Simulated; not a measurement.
## TiNbC2 under changes of volume

One of the cells (10.814 Å³/atom); the others are scaled copies at fixed shape and fractional positions:

```
CELL_PARAMETERS angstrom
1.56522 0.90368 5.09669
-1.56522 0.90368 5.09669
0.00000 -1.80736 5.09669
ATOMIC_POSITIONS crystal
Nb 0.00000 0.00000 0.00000
Ti 0.50000 0.50000 0.50000
C 0.24757 0.24757 0.24757
C 0.75243 0.75243 0.75243
```

The cell comes from a database or a generator and needn't be the stable form of this composition.

- Program: an electronic-structure code
- Functional: LDA
- Potentials or basis: built-in PAW
- Cutoff: 420 eV (not typed: the program's choice for these potentials)
- k mesh: 10 × 10 × 10
- Occupations: fermi-dirac, width 0.05 eV
- Spin: no spin polarisation

| volume (Å³/atom) | energy over the lowest point (meV/atom) | pressure (GPa) | largest force (eV/Å) |
| --- | --- | --- | --- |
| 10.165 | 0.09 | 3.4 | 0.025 |
| 10.381 | 0.00 | -3.1 | 0.094 |
| 10.597 | 8.29 | -9.0 | 0.157 |
| 10.814 | 24.09 | -14.3 | 0.215 |
| 11.030 | ? | ? | ? |
| 11.246 | 75.26 | -23.3 | 0.317 |
| 11.462 | 109.29 | -27.1 | 0.362 |

**Question.** What does the run at 11.030 Å³/atom give?

**Answer.** Energy over the lowest point 46.64 meV/atom; pressure -19.0 GPa; largest force 0.268 eV/Å.

Worked out: A Birch-Murnaghan fit of order 3 (a polynomial in V^(-2/3)) to the other rows has its minimum at 10.27 Å³/atom with B0 = V·E''(V) = 310 GPa and B' = 4.1 at fixed shape and positions, which overstates the stiffness. It gives 46.65 meV/atom at 11.030 Å³/atom, against the run's 46.64, and -dE/dV = -19.0 GPa, against -19.0.

Energies are extrapolated to zero smearing.

Caveats: the PAW data sets come from PBE, with cores solved anew for the run's functional, which leaves a small shift of forces and pressure.

Cost: 7 timed runs behind this (LDA single point; inputs of 4 atoms) took 2.6 to 3.9 s of wall time each (median 3.8 s), on 2 threads of Arm Neoverse V1. Launch command: `dft run input.yaml --threads 2 --pin off --max-ram 5632MiB --backend cpu --events-out ev --progress --plain --runs-dir out`. The hosts were shared, and the program was a development build.
